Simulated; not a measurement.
# Ba2H3I: a trial structure relaxed, part 2 of 2

Where does Ba2H3I go from the start given, structure listed in a database for this formula (P-3m1, No. 164)?

DFT r2SCAN, scalar-relativistic, plane waves, PAW. The steps go on from the part before.

## (4) Changing settings: mp_grid.shift [0.5, 0.5, 0.5], xc pbe

Input file input.yaml:

```yaml
crystal:
  lattice:
    - [4.5114396101, 0.0, 0.0]
    - [-2.2557198051, 3.9070213099, 0.0]
    - [0.0, 0.0, 8.095269698]
  atoms:
    - { symbol: Ba, position: [0.6666666667, 0.3333333333, 0.6840145037] }
    - { symbol: Ba, position: [0.3333333333, 0.6666666667, 0.3159854963] }
    - { symbol: H, position: [0.6666666667, 0.3333333333, 0.3567448127] }
    - { symbol: H, position: [0.3333333333, 0.6666666667, 0.6432551873] }
    - { symbol: H, position: [0.0, 0.0, 0.5] }
    - { symbol: I, position: [0.0, 0.0, 0.0] }
basis:
  ecutwfc: 500
kpoints:
  mp_grid: { grid: [6, 6, 4], shift: [0.5, 0.5, 0.5] }
hamiltonian:
  xc: pbe
scf:
  occupations: { method: gaussian, width: 0.02 }
output:
  forces: true
  eigenvalues: true
  stress: true
```

Run with:

```bash
> dft run input.yaml --threads 1 --pin off --max-ram 2560MiB --backend cpu --events-out ev --progress --plain --runs-dir out
```

Log:

```text
Warning: crystal.symmetry: narrowed to the stabiliser of the k-point mesh — unitary ops 12 → 4; excluded 8 operations that carry a point of the 6×6×4 mesh (shift [0.5, 0.5, 0.5]) off the mesh (the run samples exactly the mesh kpoints.mp_grid names, as under crystal.symmetry.detect: false, and its converged state has the mesh's symmetry, not the crystal's; ε∞, the Born charges and the force constants of a linear response (`dielectric:` by the response, `phonons.method: dfpt`) are averaged over those of the crystal's operations that the state keeps within a tolerance, where `mesh_tensors`, `unaveraged_element` or `gamma_mean_max_change_ev_ang2` stands beside them; a row that `dielectric.field_direction` solves alone is averaged likewise, with nothing beside; a Γ-centred mesh of equal divisions is mapped onto itself by every operation and keeps the whole group, as does a half-shifted one under kpoints.further_shifts: images)
Warning: RAYON_NUM_THREADS=1 ignored (pool sized by the plan → 1); use --threads N
Engine: dft, aarch64-unknown-linux-gnu
Pseudopotentials: kind: paw
Pseudopotential: Ba, paw, valence charge 10, recommended cutoff 420 eV (normal), Ba.paw
Pseudopotential: H, paw, valence charge 1, recommended cutoff 420 eV (normal), H.paw
Pseudopotential: I, paw, valence charge 17, recommended cutoff 420 eV (normal), I.paw
Functional definition: PBE
  parameter kappa = 0.804
  parameter beta = 0.06672455060314922
  exchange = pbe_x(kappa = kappa, mu = beta*pi^2/3)
  correlation = pbe_c(beta = beta)
Crystal: 6 atoms, lattice volume = 142.690 Å³
Basis set: ecut = 500 eV, 3611 PW (Γ), exchange–correlation on 72×72×120 points (8 copies of the dense FFT grid, shifted against one another)
Bands: 26, of which v1, the nominal top of the filled ones, is band 20 counted from 1 (19 counted from 0)
Symmetry: 4 space group operations
k-points: 42 of 144
Non-local potential: Ba, projectors of the file, l = 0: 3, l = 1: 2, l = 2: 2, l = 3: 2
Non-local potential: H, projectors of the file, l = 0: 2, l = 1: 1
Non-local potential: I, projectors of the file, l = 0: 2, l = 1: 2, l = 2: 2, l = 3: 2
PAW form: soft (Blöchl's): semilocal exchange-correlation on the pseudo side does not see the compensation charge
PAW one-centre angular grid: Ba, 194 points (default); XC on 64 Gauss nodes
PAW one-centre angular grid: H, 110 points (default); XC on 64 Gauss nodes
PAW one-centre angular grid: I, 590 points (default); XC on 64 Gauss nodes
Initial density: superposition of atomic densities (neutral atoms: chi_scale 0, normalization atom), corrected by the library's trained network
Initial wavefunctions: pseudopotential atomic-orbital guess
Functional: x = pbe(κ = 0.804, μ = 0.2195149727645171), c = pbe(β = 0.06672455060314922)
SCF iter   1: F=—  HF=-19464.941769 eV  |F-HF|=—  |Δ(HF+E_count)|=         —  Δρ=1.42e-3  dr2=3.45e-3  ethr=1.77e-3  ⟨swp⟩=10.4  Hψ=6709  notcnv=0
preconditioner: auto → Resta (q_TF=auto, 2.207 Å⁻¹)  ε∞=2.9  [insulator: Δε(μ)=2.659 eV  Ē_g=11.529 eV  σ=0.020 eV  W_gap=1.00  n_scr=22 (ndim 8)  ℏωp=15.9 eV  f_vac=0.001  D(μ)=0.00/eV (n_scr^D=0)  ε∞_Penn≈2.9]
SCF iter   2: F=—  HF=-19464.943019 eV  |F-HF|=—  |Δ(HF+E_count)|=   1.25e-3  Δρ=7.68e-4  dr2=1.05e-3  ethr=8.62e-6  ⟨swp⟩=3.0  Hψ=2522  notcnv=0  defer=60
SCF iter   3: F=—  HF=-19464.943394 eV  |F-HF|=—  |Δ(HF+E_count)|=   3.75e-4  Δρ=2.68e-4  dr2=8.45e-5  ethr=2.63e-6  ⟨swp⟩=2.1  Hψ=1773  notcnv=0  defer=18
automatic band count: iteration 3 solves 25 bands in place of 26: the levels show a gap, and the empty bands left out lie too high to hold charge; the band table lists the bands solved (type scf.n_extra_bands for more)
SCF iter   4: F=—  HF=-19464.943461 eV  |F-HF|=—  |Δ(HF+E_count)|=   6.79e-5  Δρ=8.91e-5  dr2=1.04e-5  ethr=2.11e-7  ⟨swp⟩=2.3  Hψ=1750  notcnv=0  defer=18
SCF iter   5: F=—  HF=-19464.943470 eV  |F-HF|=—  |Δ(HF+E_count)|=   8.88e-6  Δρ=1.68e-5  dr2=5.46e-7  ethr=2.60e-8  ⟨swp⟩=2.1  Hψ=1579  notcnv=0  defer=18
SCF iter   6: F=-19464.943471 eV  HF=-19464.943471 eV  |F-HF|=1.48e-8  |Δ(HF+E_count)|=   1.62e-7  Δρ=2.78e-6  dr2=1.17e-8  ethr=2.50e-10  ⟨swp⟩=9.2  Hψ=5402  notcnv=0
SCF 1 converged in 6 iterations: F = -19464.943471 eV  dr2 = 1.17e-8
SCF converged after 6 iterations
Free energy (F): -19464.943471 eV
Harris-Foulkes:  -19464.943471 eV  (|F-HF|=1.48e-8)
Internal energy: -19464.943471 eV  (E = F + TS)
E sigma→0 (E₀):  -19464.943471 eV
Fermi energy:    7.696452 eV
--- Per-component energies (eV) ---
  E_band       = -500.213773
  E_kinetic    = 565.806574
  E_local      = -2847.242057  (includes V_loc(G=0)·N_el)
  E_nonlocal   = 27.587057
  E_hartree    = 1340.521399
  E_xc         = -492.333713
  E_vxc        = -436.173707  (∫ρ·V_xc dr)
  E_paw        = -15270.015166  (= ΣΔE_a)
  E_vpaw       = -491.235418  (= ΣTr[D̂ρ^β])
  E_aug_tail   = -0.001237  (compensation charges beyond the density's cutoff)
  E_ewald      = -2789.266327
  E_smearing   = -0.000000  (= −TS)
  E_closure    = -0.000000  (closes the sum)
  Σ components = -19464.943471   (vs F -19464.943471, Δ=0.00e0)
--- Forces (eV/Å), atoms counted from 1 ---
  atom   1  Ba     0.00011519    -0.00006651    -0.00718875
  atom   2  Ba    -0.00011519     0.00006651     0.00718875
  atom   3  H      0.00005951    -0.00003436     0.01997017
  atom   4  H     -0.00005951     0.00003436    -0.01997017
  atom   5  H      0.00000000     0.00000000     0.00000000
  atom   6  I      0.00000000     0.00000000     0.00000000
  max |Σ_I F_I| component: 2.96e-31 eV/Å
--- Stress (GPa, compression-positive) ---
        0.076411      -0.000242      -0.000243
       -0.000242       0.076132       0.000140
       -0.000243       0.000140       0.202065
  P = ⅓ Tr σ = 0.1182 GPa (1.182 kbar)
--- Band table (eV; the first three rows and the last of 42) ---
  k-point 0: bands = ["-38.5595", "-38.5556", "-38.5556", "-38.5348", "-38.5347", "-20.5942", "-20.5114", "-6.7650", "-5.9415", "-5.7608", "-5.6730", "-5.5798", "-5.5371", "-5.3772", "2.9498", "3.4595", "4.2041", "4.3239", "4.4249", "6.0922", "9.5350", "9.6380", "9.7293", "9.8260", "10.2182"]
  k-point 1: bands = ["-38.5595", "-38.5556", "-38.5556", "-38.5348", "-38.5347", "-20.5934", "-20.5122", "-6.6926", "-6.1412", "-5.7010", "-5.6821", "-5.5919", "-5.5388", "-5.2787", "2.6358", "3.8605", "4.2399", "4.3081", "4.4223", "6.0573", "9.3109", "9.6559", "9.8035", "9.9443", "10.1230"]
  k-point 2: bands = ["-38.5595", "-38.5557", "-38.5556", "-38.5347", "-38.5346", "-20.5690", "-20.5104", "-6.6220", "-6.1360", "-5.9098", "-5.7262", "-5.5901", "-5.5781", "-5.4244", "3.1888", "3.3905", "4.0823", "4.2169", "4.5149", "5.3544", "9.4741", "9.5860", "9.8197", "10.3013", "10.6146"]
  k-point 41: bands = ["-38.5594", "-38.5557", "-38.5556", "-38.5347", "-38.5346", "-20.5506", "-20.5133", "-6.5196", "-6.1504", "-6.1243", "-5.7758", "-5.6734", "-5.5670", "-5.3633", "2.8655", "3.3811", "4.0661", "4.4494", "4.7322", "5.0235", "9.6353", "10.0279", "10.1019", "10.6479", "10.7849"]
```

Wall time 8.5 s (1 thread of Arm Neoverse V2, shared host); peak memory 0.49 GiB.

```tsv
run	ending	energy change	pressure (GPa)	gap (eV)	force (eV/Å)	cycles	time
step 3	converged	-	0.0	2.74	0.00	-	52 s
variant	converged	not comparable	0.1	2.63	0.02	6	8.5 s
```

A change of functional puts the total energy on another scale; the gap on the mesh goes from 2.74 to 2.63 eV. The k-point mesh changed too.

## (5) Results

What follows sums up all 2 parts. Changes of volume or cell count from the first structure of part 1.

Formation energies count from the elements, computed with the same settings in runs not shown here.

| quantity | value |
| --- | --- |
| cell | a = 4.511 Å, b = 4.511 Å, c = 8.095 Å, α = 90.00°, β = 90.00°, γ = 120.00° |
| space group | P-3m1 (No. 164) |
| volume | 23.78 Å³/atom |
| gap on the mesh | 2.74 eV |
| formation energy from the elements | -1.057 eV/atom |

**Reading.** The space group stayed P-3m1, and from the first guess the volume went from 24.12 to 23.78 Å³/atom. With -1.06 eV/atom it lies under the elements, which doesn't yet make it stable against other compounds of them. These runs have no spin-orbit coupling; with I it would split and shift bands.

These are semilocal Kohn-Sham gaps, which aren't the measured quantity. Such gaps usually fall short of the measured ones; spin-orbit coupling, left out here, narrows gaps with I, so the two errors partly cancel.
